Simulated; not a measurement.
Crystal: KAlO3.

```xyz
5
Lattice="3.8670 0.0000 0.0000 0.0000 3.8670 0.0000 0.0000 0.0000 3.8670" Properties=species:S:1:pos:R:3 pbc="T T T"
K     0.0000    0.0000    0.0000
Al    1.9335    1.9335    1.9335
O     0.0000    1.9335    1.9335
O     1.9335    0.0000    1.9335
O     1.9335    1.9335    0.0000
```

The cell comes from a database or a generator and needn't be the stable form of this composition.

```yaml
Program: an electronic-structure code
Task: relaxation of cell and atoms
Functional: PBEsol
Potentials_or_basis: built-in PAW
Cutoff: "420 eV (not typed: the program's choice for these potentials)"
k_mesh: 7 × 7 × 7
Occupations: fermi-dirac, width 0.05 eV
Spin: no spin polarisation
```

At the start: volume 11.57 Å³/atom.

How do energy, volume and symmetry change on relaxing?

It ends after 7 steps and the volume is 11.02 Å³/atom (-4.8 %); space group Pm-3m (No. 221, to 0.05 Å).

The path:
```csv
step,energy change (eV),largest force (eV/Å),volume (Å³)
1,0.0000,0.0000,57.83
2,-0.0462,0.0000,56.33
3,-0.0610,0.0000,55.13
4,-0.0607,0.0000,55.20
5,-0.0512,0.0000,55.20
6,-0.0518,0.0000,55.08
7,-0.0515,0.0000,55.08
```

Final structure:
```
K Al O
1.0
     3.80479    0.00000    0.00000
     0.00000    3.80479    0.00000
     0.00000    0.00000    3.80479
K Al O
1 1 3
Direct
  0.00000 0.00000 0.00000
  0.50000 0.50000 0.50000
  0.00000 0.50000 0.50000
  0.50000 0.00000 0.50000
  0.50000 0.50000 0.00000
```

Caveat: the plane-wave basis is chosen anew once the cell has moved, so the energies of steps on either side of that aren't comparable; the pressure holds a Pulay correction of +0.7 GPa for the finite cutoff; the PAW data sets come from PBE, with cores solved anew for the run's functional, which leaves a small shift of forces and pressure.

A run of the PBEsol cell relaxation behind this (5 atoms in its input) needed 15 s on one thread of Intel Xeon at 2.3 GHz, with a peak memory of 0.37 GiB. Launch command: `dft run input.yaml --threads 1 --pin off --max-ram 3584MiB --backend cpu --events-out ev --progress --plain --runs-dir out`. The host was shared, so the time is rough. The program was a development build.
